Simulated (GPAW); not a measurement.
The system is TiVC2.

```
CELL_PARAMETERS angstrom
1.49870 0.86528 4.91160
-1.49870 0.86528 4.91160
0.00000 -1.73055 4.91160
ATOMIC_POSITIONS crystal
V 0.00000 0.00000 0.00000
Ti 0.50000 0.50000 0.50000
C 0.74692 0.74692 0.74692
C 0.25308 0.25308 0.25308
```

The cell comes from a database or a generator and needn't be the stable form of this composition.

Base run:

- Program: GPAW 26.7.0
- Functional: LDA
- Potentials or basis: the program's PAW data sets (release 1.2.1) made for this functional
- Cutoff: 800 eV
- Basis: pw
- k mesh: 7 × 7 × 7
- Occupations: fermi-dirac, width 0.05 eV
- Spin: collinear spin, ferromagnetic start
- Starting moments: [2.0, 1.0, 0.0, 0.0] μB

Its results: pressure -14.1 GPa; net moment 0.00 μB per cell; largest force 0.053 eV/Å.

Question: The run is repeated on the same cell with these changes: functional from LDA to PBEsol; potentials or basis from the program's PAW data sets (release 1.2.1) made for this functional to PAW data sets generated in the run's folder for this functional. What comes out?

Answer: Pressure -6.9 GPa; net moment 0.00 μB per cell; largest force 0.023 eV/Å.

Not every run made on this cell is shown here.

Wall time of the runs with 4 atoms in the input: LDA band structure, 10 min on one thread of Arm Neoverse V2; PBEsol band structure, 13 min on one thread of Arm Neoverse V1. This isn't a like-for-like benchmark. The hosts were shared with other jobs.
